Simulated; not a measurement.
# C₅H₄Cl₂F₄O₂Ti: one molecule under many settings, part 2 of 2

Gaussian basis; the settings change from run to run.

## Step 7: wB97/pcseg-2

Set apart from the defaults: charge -1, multiplicity 2, coordinates scaled by 1.12, the search for lower states set to off.

in.yaml reads:

```yaml
crystal:
  periodic: [false, false, false]
  atoms:
    - {symbol: C, position_ang: [-1.220903, -1.398335, 2.417514]}
    - {symbol: C, position_ang: [-0.435960, -0.719536, 1.115709]}
    - {symbol: C, position_ang: [-1.131813, 0.287862, 0.168761]}
    - {symbol: C, position_ang: [-0.354210, 0.862502, -1.056950]}
    - {symbol: C, position_ang: [-1.193297, 1.956869, -2.091869]}
    - {symbol: F, position_ang: [-1.630797, 3.156956, -1.311973]}
    - {symbol: F, position_ang: [-0.350051, 2.404865, -3.217223]}
    - {symbol: F, position_ang: [-2.419870, 1.299580, -2.643099]}
    - {symbol: O, position_ang: [0.963676, 0.568160, -1.404997]}
    - {symbol: Ti, position_ang: [2.592686, -0.706280, -0.353069]}
    - {symbol: F, position_ang: [2.869874, -1.453429, -2.135295]}
    - {symbol: Cl, position_ang: [3.996568, -2.333658, 0.885883]}
    - {symbol: Cl, position_ang: [3.804431, 1.368511, 0.133524]}
    - {symbol: O, position_ang: [0.927987, -1.139964, 0.933545]}
    - {symbol: H, position_ang: [-1.207819, -2.616657, 2.300523]}
    - {symbol: H, position_ang: [-2.370090, -1.005171, 2.516060]}
    - {symbol: H, position_ang: [-0.602094, -1.132602, 3.439505]}
    - {symbol: H, position_ang: [-2.280205, 0.612986, 0.361466]}
basis:
  gaussian: {orbitals: pcseg-2}
total_charge: -1
magnetization: {spin_polarized: true, initial_magnetization: 1}
hamiltonian: {xc: {name: wB97}}
scf: {lower_state_search: off}
output: {forces: true}
```

On the command line:

```
> dft run in.yaml --threads 11 --pin off --events-out ev --progress --plain --max-ram 110592MiB --backend cuda --devices 0, --max-vram 75GiB
```

The log of the run:

```text
Functional definition: wB97
  name "wB97"
  cite "Chai & Head-Gordon, J. Chem. Phys. 128, 084106 (2008) doi:10.1063/1.2834918"
  cite "Becke, J. Chem. Phys. 107, 8554 (1997) doi:10.1063/1.475007"
  parameter omega = 0.4/bohr
  parameter cx1 = 1.13116
  parameter cx2 = -2.74915
  parameter cx3 = 12.0900
  parameter cx4 = -5.71642
  parameter css1 = -2.55352
  parameter css2 = 11.8926
  parameter css3 = -26.9452
  parameter css4 = 17.0927
  parameter cos1 = 3.99051
  parameter cos2 = -17.0066
  parameter cos3 = 1.07292
  parameter cos4 = 8.88211
  # The coefficients of nought are those of the uniform gas.
  exchange = spin_sum(e_x_unif_sr(omega)*poly(b97_u_x, 1, cx1, cx2, cx3, cx4)) + exact_x_lr(omega)
  correlation = spin_sum(e_c_pw_same_spin*poly(b97_u_same, 1, css1, css2, css3, css4))
      + integral(e_c_pw_opposite_spin*poly(b97_u_opposite, 1, cos1, cos2, cos3, cos4))
these checks for a lower state are left out or cut short: stability, starts, cluster_reference, orbital_swaps, neighbouring_geometries, increment
2913 factors; their error is unknown
747 factors; integrals over basis functions are off by at most 6.9e-5 eV
mean field evaluation 1: about -68363.3695 eV, gradient 6.2e1 eV
mean field evaluation 2: about -67784.2779 eV, gradient 3.9e2 eV
mean field evaluation 4: about -68379.3502 eV, gradient 2.8e1 eV
mean field evaluation 8: about -68382.6032 eV, gradient 3.0e0 eV
mean field evaluation 16: about -68383.7274 eV, gradient 6.6e-1 eV
mean field -68383.63415152 eV, -2513.0522029764 hartree, gradient 2.5e-6 eV, S^2 0.752202; 0 other end points of the search recorded, 0 dependent functions left out
the calculation of the forces begins
reference -68383.63413502 eV, -2513.0522023699 hartree; 72, 71 occupied and 438, 439 virtual orbitals, 2913 factors
Total energy: -68383.63413502 eV, -2513.0522023699 hartree
Atom 0 at    -1.220903    -1.398335     2.417514 Å, force     0.329502    -0.141376     0.016514 eV/Å
Atom 1 at    -0.435960    -0.719536     1.115709 Å, force     2.914892     0.162810    -1.798957 eV/Å
Atom 2 at    -1.131813     0.287862     0.168761 Å, force     1.399003    -0.521480    -0.275719 eV/Å
Atom 3 at    -0.354210     0.862502    -1.056950 Å, force     3.754985    -1.946245     0.514648 eV/Å
Atom 4 at    -1.193297     1.956869    -2.091869 Å, force    -0.004111     0.351005    -0.412662 eV/Å
Atom 5 at    -1.630797     3.156956    -1.311973 Å, force     1.213306    -3.712391    -2.729516 eV/Å
Atom 6 at    -0.350051     2.404865    -3.217223 Å, force    -3.175483    -1.372456     3.782603 eV/Å
Atom 7 at    -2.419870     1.299580    -2.643099 Å, force     3.767787     2.346993     1.609568 eV/Å
Atom 8 at     0.963676     0.568160    -1.404997 Å, force    -7.366452     1.795366     1.962153 eV/Å
Atom 9 at     2.592686    -0.706280    -0.353069 Å, force     0.278734    -0.671018    -1.464380 eV/Å
Atom 10 at     2.869874    -1.453429    -2.135295 Å, force    -0.413015     1.022168     2.559136 eV/Å
Atom 11 at     3.996568    -2.333658     0.885883 Å, force    -0.718052     0.842089    -0.590192 eV/Å
Atom 12 at     3.804431     1.368511     0.133524 Å, force    -0.758834    -1.123719    -0.188923 eV/Å
Atom 13 at     0.927987    -1.139964     0.933545 Å, force    -5.937216     2.106599     0.652248 eV/Å
Atom 14 at    -1.207819    -2.616657     2.300523 Å, force     0.014981     3.312066     0.165406 eV/Å
Atom 15 at    -2.370090    -1.005171     2.516060 Å, force     3.069869    -0.957650    -0.385476 eV/Å
Atom 16 at    -0.602094    -1.132602     3.439505 Å, force    -1.586360    -0.612217    -2.848766 eV/Å
Atom 17 at    -2.280205     0.612986     0.361466 Å, force     3.216464    -0.880544    -0.567684 eV/Å
Dipole moment:    -2.435925     0.383366     0.341187 e Å
Checks for a lower state left out: stability, starts, cluster_reference, orbital_swaps, neighbouring_geometries, increment
```

It took 5.5 s on 1 × H100 with 11 threads of AMD EPYC 7R13, shared host; peak host memory 1.4 GiB.

Largest force 7.832 eV/Å, ⟨S²⟩ 0.752.

## Step 8: r2SCAN0/cc-pVTZ

Set apart from the defaults: atoms shaken by 0.15 Å, D4 dispersion.

in.yaml reads:

```yaml
crystal:
  periodic: [false, false, false]
  atoms:
    - {symbol: C, position_ang: [-1.056420, -1.434064, 1.993684]}
    - {symbol: C, position_ang: [-0.375313, -0.473440, 1.062405]}
    - {symbol: C, position_ang: [-0.884633, 0.249414, -0.085523]}
    - {symbol: C, position_ang: [-0.109839, 0.697254, -0.751675]}
    - {symbol: C, position_ang: [-1.105468, 1.890038, -1.987673]}
    - {symbol: F, position_ang: [-1.422237, 2.605453, -0.888096]}
    - {symbol: F, position_ang: [-0.087469, 1.903533, -3.173358]}
    - {symbol: F, position_ang: [-2.042999, 1.300936, -2.317089]}
    - {symbol: O, position_ang: [1.100466, 0.567169, -1.148676]}
    - {symbol: Ti, position_ang: [2.520556, -0.533132, -0.302861]}
    - {symbol: F, position_ang: [2.400848, -1.377297, -1.712607]}
    - {symbol: Cl, position_ang: [3.831385, -2.212804, 0.764726]}
    - {symbol: Cl, position_ang: [3.375243, 1.074682, 0.071489]}
    - {symbol: O, position_ang: [0.866892, -1.300991, 0.880075]}
    - {symbol: H, position_ang: [-1.108553, -1.987966, 2.288519]}
    - {symbol: H, position_ang: [-2.062510, -0.906824, 1.961974]}
    - {symbol: H, position_ang: [-0.470831, -0.971429, 3.225397]}
    - {symbol: H, position_ang: [-1.830704, 0.606323, 0.393343]}
basis:
  gaussian: {orbitals: cc-pVTZ}
hamiltonian: {xc: {name: r2SCAN0}, dispersion: d4}
output: {forces: true}
```

The command is unchanged.

The log of the run:

```text
Functional definition: r2SCAN0
  name "r2SCAN0"
  cite "Bursch, Neugebauer, Ehlert & Grimme, J. Chem. Phys. 156, 134105 (2022) doi:10.1063/5.0086040"
  cite "Furness, Kaplan, Ning, Perdew & Sun, J. Phys. Chem. Lett. 11, 8208 (2020) doi:10.1021/acs.jpclett.0c02405"
  cite "Furness, Kaplan, Ning, Perdew & Sun, J. Phys. Chem. Lett. 11, 9248 (2020) doi:10.1021/acs.jpclett.0c03077"
  parent r2scan
  parameter a = 0.25
  parameter k0 = 0.174
  parameter k1 = 0.065
  parameter a1 = 4.9479
  exchange = (1 - a)*r2scan_x(k0 = k0, k1 = k1, a1 = a1) + a*exact_x
  correlation = r2scan_c
3210 factors; their error is unknown
mean field evaluation 1: about -68327.4343 eV, gradient 1.0e2 eV
mean field evaluation 2: about -68194.1557 eV, gradient 2.6e2 eV
mean field evaluation 4: about -68347.1290 eV, gradient 2.3e1 eV
mean field evaluation 8: about -68348.2694 eV, gradient 1.1e0 eV
mean field evaluation 16: about -68348.5565 eV, gradient 2.4e-2 eV
mean field -68348.55653260 eV, -2511.7631242574 hartree, gradient 3.3e-5 eV, S^2 0.000000; 0 other end points of the search recorded, 0 dependent functions left out
the calculation of the forces begins
reference -68348.55655315 eV, -2511.7631250125 hartree; 71, 71 occupied and 451, 451 virtual orbitals, 3210 factors
Total energy: -68348.77867883 eV, -2511.7712879809 hartree
Atom 0 at    -1.056420    -1.434064     1.993684 Å, force     3.304117    72.878947   -28.585387 eV/Å
Atom 1 at    -0.375313    -0.473440     1.062405 Å, force     5.904767   -11.411798    -2.121606 eV/Å
Atom 2 at    -0.884633     0.249414    -0.085523 Å, force   -15.835129    -8.681999    20.701674 eV/Å
Atom 3 at    -0.109839     0.697254    -0.751675 Å, force    16.068051    11.363817   -20.826834 eV/Å
Atom 4 at    -1.105468     1.890038    -1.987673 Å, force    12.627524    -3.011435     6.047929 eV/Å
Atom 5 at    -1.422237     2.605453    -0.888096 Å, force    -0.207901     3.721535    -2.275677 eV/Å
Atom 6 at    -0.087469     1.903533    -3.173358 Å, force    -3.326603     2.157139     2.972073 eV/Å
Atom 7 at    -2.042999     1.300936    -2.317089 Å, force    -8.602497    -3.587214    -4.652781 eV/Å
Atom 8 at     1.100466     0.567169    -1.148676 Å, force    -2.309834     0.158864     1.808402 eV/Å
Atom 9 at     2.520556    -0.533132    -0.302861 Å, force    -6.436451   -10.519708     2.558766 eV/Å
Atom 10 at     2.400848    -1.377297    -1.712607 Å, force     0.604237    -1.645887    -3.711344 eV/Å
Atom 11 at     3.831385    -2.212804     0.764726 Å, force    -0.571270     1.061205    -0.376848 eV/Å
Atom 12 at     3.375243     1.074682     0.071489 Å, force     6.058659     9.827576     2.259373 eV/Å
Atom 13 at     0.866892    -1.300991     0.880075 Å, force    -1.834237     5.765260    -0.550866 eV/Å
Atom 14 at    -1.108553    -1.987966     2.288519 Å, force    -4.265305   -66.676080    31.070675 eV/Å
Atom 15 at    -2.062510    -0.906824     1.961974 Å, force     0.475248    -1.193717     1.014326 eV/Å
Atom 16 at    -0.470831    -0.971429     3.225397 Å, force    -1.865096    -0.467670    -3.179988 eV/Å
Atom 17 at    -1.830704     0.606323     0.393343 Å, force     0.211721     0.261167    -2.151887 eV/Å
Dipole moment:    -1.442554     0.866901     0.368129 e Å
```

Run time: 3.4 s. Hardware: 1 × H100 with 11 threads of AMD EPYC 7R13, shared host; peak host memory 1.5 GiB.

Largest force 78.354 eV/Å, dipole 8.27 D.

## Step 9: B3LYP5/ANO-RCC-VTZP

Set apart from the defaults: charge -1, multiplicity 2, the search for lower states set to off.

in.yaml reads:

```yaml
crystal:
  periodic: [false, false, false]
  atoms:
    - {symbol: C, position_ang: [-1.090092, -1.248514, 2.158495]}
    - {symbol: C, position_ang: [-0.389250, -0.642443, 0.996169]}
    - {symbol: C, position_ang: [-1.010547, 0.257020, 0.150679]}
    - {symbol: C, position_ang: [-0.316259, 0.770091, -0.943705]}
    - {symbol: C, position_ang: [-1.065444, 1.747205, -1.867740]}
    - {symbol: F, position_ang: [-1.456068, 2.818711, -1.171404]}
    - {symbol: F, position_ang: [-0.312546, 2.147201, -2.872520]}
    - {symbol: F, position_ang: [-2.160598, 1.160339, -2.359910]}
    - {symbol: O, position_ang: [0.860425, 0.507285, -1.254461]}
    - {symbol: Ti, position_ang: [2.314898, -0.630607, -0.315240]}
    - {symbol: F, position_ang: [2.562387, -1.297704, -1.906513]}
    - {symbol: Cl, position_ang: [3.568364, -2.083623, 0.790967]}
    - {symbol: Cl, position_ang: [3.396813, 1.221884, 0.119218]}
    - {symbol: O, position_ang: [0.828560, -1.017825, 0.833522]}
    - {symbol: H, position_ang: [-1.078410, -2.336301, 2.054038]}
    - {symbol: H, position_ang: [-2.116152, -0.897474, 2.246482]}
    - {symbol: H, position_ang: [-0.537584, -1.011252, 3.070987]}
    - {symbol: H, position_ang: [-2.035898, 0.547309, 0.322737]}
basis:
  gaussian: {orbitals: ANO-RCC-VTZP}
total_charge: -1
magnetization: {spin_polarized: true, initial_magnetization: 1}
hamiltonian: {xc: {name: B3LYP5}}
scf: {lower_state_search: off}
output: {forces: true}
```

The command is unchanged.

The log of the run:

```text
Functional definition: B3LYP5
  name "B3LYP5"
  cite "Stephens, Devlin, Chabalowski & Frisch, J. Phys. Chem. 98, 11623 (1994) doi:10.1021/j100096a001"
  cite "Becke, Phys. Rev. A 38, 3098 (1988) doi:10.1103/PhysRevA.38.3098"
  cite "Lee, Yang & Parr, Phys. Rev. B 37, 785 (1988) doi:10.1103/PhysRevB.37.785"
  cite "Vosko, Wilk & Nusair, Can. J. Phys. 58, 1200 (1980) doi:10.1139/p80-159"
  parameter a0 = 0.2
  parameter ax = 0.72
  parameter ac = 0.81
  exchange = (1 - a0 - ax)*slater_x + ax*b88_x + a0*exact_x
  correlation = (1 - ac)*vwn5_c + ac*lyp_c
these checks for a lower state are left out or cut short: stability, starts, cluster_reference, orbital_swaps, neighbouring_geometries, increment
3818 factors; their error is unknown
mean field evaluation 1: about -68573.8125 eV, gradient 6.4e1 eV
mean field evaluation 2: about -68084.6599 eV, gradient 3.9e2 eV
mean field evaluation 4: about -68578.4293 eV, gradient 5.5e1 eV
mean field evaluation 8: about -68589.8110 eV, gradient 2.3e0 eV
mean field evaluation 16: about -68589.9872 eV, gradient 2.5e-1 eV
mean field evaluation 32: about -68589.9876 eV, gradient 3.2e-4 eV
mean field -68589.98761940 eV, -2520.6355530495 hartree, gradient 4.9e-6 eV, S^2 0.757601; 0 other end points of the search recorded, 0 dependent functions left out
the calculation of the forces begins
reference -68589.98806479 eV, -2520.6355694172 hartree; 72, 71 occupied and 441, 442 virtual orbitals, 3818 factors
Total energy: -68589.98806479 eV, -2520.6355694172 hartree
Relativity: scalar
Atom 0 at    -1.090092    -1.248514     2.158495 Å, force    -0.106625    -0.142114     0.294874 eV/Å
Atom 1 at    -0.389250    -0.642443     0.996169 Å, force    -0.369105     0.259521    -0.304652 eV/Å
Atom 2 at    -1.010547     0.257020     0.150679 Å, force    -0.249160    -0.158285     0.309537 eV/Å
Atom 3 at    -0.316259     0.770091    -0.943705 Å, force    -0.514108     0.572359    -0.267824 eV/Å
Atom 4 at    -1.065444     1.747205    -1.867740 Å, force     1.001870    -1.198658     1.034028 eV/Å
Atom 5 at    -1.456068     2.818711    -1.171404 Å, force    -0.487340     0.898646     0.159617 eV/Å
Atom 6 at    -0.312546     2.147201    -2.872520 Å, force     0.201829     0.394605    -0.688785 eV/Å
Atom 7 at    -2.160598     1.160339    -2.359910 Å, force    -0.958488    -0.062562    -0.573008 eV/Å
Atom 8 at     0.860425     0.507285    -1.254461 Å, force     0.743727    -0.127931    -0.273429 eV/Å
Atom 9 at     2.314898    -0.630607    -0.315240 Å, force    -2.154763     0.449891    -0.539341 eV/Å
Atom 10 at     2.562387    -1.297704    -1.906513 Å, force     0.561236    -0.784471    -1.679801 eV/Å
Atom 11 at     3.568364    -2.083623     0.790967 Å, force     1.237475    -1.243557     0.957910 eV/Å
Atom 12 at     3.396813     1.221884     0.119218 Å, force     1.197925     1.608015     0.570517 eV/Å
Atom 13 at     0.828560    -1.017825     0.833522 Å, force     0.005355    -0.405977     0.827835 eV/Å
Atom 14 at    -1.078410    -2.336301     2.054038 Å, force    -0.054389    -0.000107     0.056188 eV/Å
Atom 15 at    -2.116152    -0.897474     2.246482 Å, force    -0.028827    -0.022571     0.044869 eV/Å
Atom 16 at    -0.537584    -1.011252     3.070987 Å, force    -0.046924    -0.025506     0.052596 eV/Å
Atom 17 at    -2.035898     0.547309     0.322737 Å, force     0.020313    -0.011295     0.018870 eV/Å
Dipole moment:    -1.625985     0.301278     0.133875 e Å
Checks for a lower state left out: stability, starts, cluster_reference, orbital_swaps, neighbouring_geometries, increment
```

It took 11 s on 1 × H100 with 11 threads of AMD EPYC 7R13, shared host; peak host memory 2.6 GiB.

Largest force 2.266 eV/Å, ⟨S²⟩ 0.758.

## Step 10: The runs in one table

```tsv
level	charge	multiplicity	geometry	functions	energy (eV)	time
PBEsol/pcseg-2	0	1	relaxed	510	-68224.298	3.7 s
wPBEh/def2-TZVP	0	1	relaxed	484	-68358.183	4.1 s
wB97X-V/def2-TZVPP	0	1	relaxed	545	-68375.672	2.4 s
BHLYP/ANO-RCC-VTZP	0	3	shaken	513	-68576.781	14 s
rPW86-PBE/cc-pVDZ	1	2	relaxed	253	-68444.800	8 s
wB97/pcseg-2	-1	2	scaled	510	-68383.634	5.5 s
r2SCAN0/cc-pVTZ	0	1	shaken	522	-68348.779	3.4 s
B3LYP5/ANO-RCC-VTZP	-1	2	relaxed	513	-68589.988	11 s
```

## Step 11: What came out

What follows sums up all 2 parts.

| quantity | value |
| --- | --- |
| runs | 8 |
| quickest | wB97X-V/def2-TZVPP, 2.4 s |
| slowest | BHLYP/ANO-RCC-VTZP, 14 s |
| spread of total energies, same state and geometry | 151.4 eV |

Run time spans a factor of 6, from wB97X-V/def2-TZVPP to BHLYP/ANO-RCC-VTZP. The jobs differ in tasks and options as well as level. Total energies at one charge and spin differ by 151 eV between levels, so only differences within one level mean anything. At the PBE0-D4/def2-TZVP geometry and in the same state, runs without warnings or point charges leave forces up to 0.10 eV/Å (wPBEh/def2-TZVP), against 78.4 eV/Å where the atoms were moved.
